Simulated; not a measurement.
# Molecular dynamics of SrGaH5

Input file:

```yaml
accuracy: low
crystal:
  lattice:
    - [8.793273, 0.0, 0.0]
    - [0.0, 4.770725, 0.0]
    - [0.0, 0.0, 8.956834]
  atoms:
    - { symbol: Sr, position: [0.32176226, 0.65088216, 0.68858199] }
    - { symbol: Sr, position: [0.63280381, 0.27375568, 0.4698186] }
    - { symbol: Sr, position: [0.0929558, 0.2729713, 0.18907568] }
    - { symbol: Sr, position: [0.92580976, 0.8178287, 0.86854287] }
    - { symbol: Ga, position: [0.29950511, 0.71948707, 0.03209025] }
    - { symbol: Ga, position: [0.63875838, 0.32373083, 0.8191697] }
    - { symbol: Ga, position: [0.22134375, 0.16801103, 0.49521744] }
    - { symbol: Ga, position: [0.88043828, 0.77505824, 0.39224232] }
    - { symbol: H, position: [0.72139286, -0.08195772, 0.3038375] }
    - { symbol: H, position: [0.09720398, 0.44565815, 0.47864093] }
    - { symbol: H, position: [0.67538365, 0.61232369, 0.87956162] }
    - { symbol: H, position: [0.24823421, -0.00825162, -0.09745564] }
    - { symbol: H, position: [0.48274824, 0.65007909, 0.01912782] }
    - { symbol: H, position: [0.47279562, 0.32045771, 0.74068094] }
    - { symbol: H, position: [1.27122238, 0.05388321, 0.33423083] }
    - { symbol: H, position: [0.01598609, 0.95372346, 0.36471325] }
    - { symbol: H, position: [0.55632974, 0.77818415, 0.57666583] }
    - { symbol: H, position: [0.11448438, 0.45189627, 0.78365734] }
    - { symbol: H, position: [-0.04546787, 0.35140218, 0.95321189] }
    - { symbol: H, position: [0.96064906, 0.74458617, 0.15622811] }
    - { symbol: H, position: [0.74935565, 1.17269829, 0.70185575] }
    - { symbol: H, position: [0.20037204, 0.80749825, 0.16117896] }
    - { symbol: H, position: [0.8788924, 0.42941122, 0.32596659] }
    - { symbol: H, position: [0.09718631, 0.39657637, 0.6964781] }
    - { symbol: H, position: [0.23210724, 0.41468538, 0.94039188] }
    - { symbol: H, position: [0.64319624, 0.081188, -0.04129354] }
    - { symbol: H, position: [0.37401484, 0.31435213, 0.46208142] }
    - { symbol: H, position: [0.80211603, 0.71818937, 0.55552646] }
basis:
  ecutwfc: 420.0
kpoints:
  mp_grid: { grid: [1, 2, 1] }
hamiltonian:
  xc: pbe
scf:
  occupations: { method: fermi_dirac, width: 0.05 }
  lower_state_search: "off"
md:
  timestep: 0.5
  n_steps: 400
  ensemble: nvt_nose_hoover
  temperature: 1560.0
  initial_velocities: maxwell_boltzmann
  seed: 431855
  nose_hoover: { tau: 200.0, chain_length: 3 }
```

Launched with:

```bash
$ dft run input.yaml --threads 1 --pin off --max-ram 3072MiB --backend cpu --events-out ev --progress --plain --runs-dir out
```

It goes on from the last frame of an earlier run, with new velocities.

Output, in part (step lines):

```
md step     0: t =     0.00 fs  T =  1560.0 K  F+E_penalty+E_count = -29626.67574305 eV  E_kin = 5.444431 eV  conserved = -29621.23131189 eV  (9 SCF iters)
md step     1: t =     0.50 fs  T =  1564.1 K  F+E_penalty+E_count = -29626.69010263 eV  E_kin = 5.458836 eV  conserved = -29621.23126641 eV  (8 SCF iters)
md step     2: t =     1.00 fs  T =  1562.5 K  F+E_penalty+E_count = -29626.68432094 eV  E_kin = 5.453145 eV  conserved = -29621.23117620 eV  (7 SCF iters)
md step     3: t =     1.50 fs  T =  1555.2 K  F+E_penalty+E_count = -29626.65869591 eV  E_kin = 5.427563 eV  conserved = -29621.23113234 eV  (8 SCF iters)
md step     4: t =     2.00 fs  T =  1542.2 K  F+E_penalty+E_count = -29626.61338703 eV  E_kin = 5.382326 eV  conserved = -29621.23106075 eV  (8 SCF iters)
md step     5: t =     2.50 fs  T =  1524.0 K  F+E_penalty+E_count = -29626.54960307 eV  E_kin = 5.318836 eV  conserved = -29621.23076705 eV  (4 SCF iters)
md step     6: t =     3.00 fs  T =  1502.0 K  F+E_penalty+E_count = -29626.47223285 eV  E_kin = 5.242074 eV  conserved = -29621.23016111 eV  (4 SCF iters)
md step     7: t =     3.50 fs  T =  1478.9 K  F+E_penalty+E_count = -29626.39077690 eV  E_kin = 5.161298 eV  conserved = -29621.22948661 eV  (4 SCF iters)
[... lines left out ...]
```

The steps, from the saved trajectory:

| time (fs) | T (K) | potential energy less start (eV) | conserved less start (meV/atom) |
| --- | --- | --- | --- |
| 0.0 | 1560 | 0.000 | 0.00 |
| 6.5 | 1374 | 0.651 | 0.07 |
| 13.0 | 1185 | 1.313 | 0.12 |
| 19.5 | 1341 | 0.771 | 0.05 |
| 26.0 | 1356 | 0.725 | 0.12 |
| 32.5 | 1178 | 1.350 | 0.07 |
| 39.0 | 1304 | 0.917 | 0.07 |
| 45.5 | 1337 | 0.811 | 0.02 |
| 52.0 | 1170 | 1.403 | 0.02 |
| 58.5 | 1316 | 0.909 | 0.07 |
| 65.0 | 1388 | 0.673 | 0.07 |
| 71.5 | 1356 | 0.801 | 0.03 |
| 78.0 | 1218 | 1.304 | 0.13 |
| 84.5 | 1401 | 0.684 | 0.06 |
| 91.0 | 1427 | 0.617 | 0.07 |
| 97.5 | 1343 | 0.933 | 0.08 |
| 104.0 | 1195 | 1.477 | 0.12 |
| 110.5 | 1327 | 1.040 | 0.10 |
| 117.0 | 1560 | 0.257 | 0.05 |
| 123.5 | 1455 | 0.655 | 0.00 |
| 130.0 | 1157 | 1.727 | 0.13 |
| 136.5 | 1477 | 0.643 | 0.09 |
| 143.0 | 1624 | 0.172 | 0.00 |
| 149.5 | 1161 | 1.829 | 0.17 |
| 156.0 | 1585 | 0.385 | 0.04 |
| 162.5 | 1424 | 0.992 | 0.10 |
| 169.0 | 1438 | 0.984 | 0.13 |
| 175.5 | 1332 | 1.408 | 0.28 |
| 182.0 | 1670 | 0.271 | 0.05 |
| 188.5 | 1448 | 1.103 | 0.20 |
| 195.0 | 1683 | 0.332 | -0.02 |

All steps were run. The conserved energy stayed within 0.28 meV per atom of its start (net change 0.11 meV per atom), so the integration is sound. A run of 0.2 ps of so small a system gives no equilibrium averages. Limits of this set-up: coarse k mesh, low accuracy level.

Mean squared displacements from the first frame to the last, about the centre of mass: Sr 1.48 Å², Ga 0.99 Å², H 3.25 Å².

Last frame:

```xyz
28
Lattice="8.7933 0.0000 0.0000 0.0000 4.7707 0.0000 0.0000 0.0000 8.9568" Properties=species:S:1:pos:R:3
Sr 3.133 2.580 6.983
Sr 4.709 0.104 3.891
Sr 0.147 1.252 1.386
Sr 8.789 4.765 6.837
Ga 3.407 4.750 0.482
Ga 6.056 1.905 8.155
Ga 1.942 0.341 4.659
Ga 7.259 3.527 3.225
H 6.598 -0.040 2.219
H 0.639 0.824 4.051
H 4.517 1.378 8.130
H 2.484 1.142 -0.046
H 4.660 3.834 -0.044
H 6.436 1.437 6.608
H 11.123 -0.443 3.424
H -0.135 2.889 3.117
H 4.497 2.781 5.177
H -0.083 2.670 5.407
H 0.697 3.061 7.911
H 8.199 4.185 -0.361
H 6.047 8.255 7.731
H 3.995 5.374 2.004
H 6.299 2.257 3.400
H -0.881 2.580 5.290
H 2.085 3.996 9.931
H 6.915 1.430 0.492
H 2.610 1.292 3.773
H 6.967 3.982 4.787
```

Time of the run: 8 min on 1 thread of AMD EPYC 9R45 96-Core Processor (Zen 5), with other jobs on the host, peak memory 0.64 GiB.
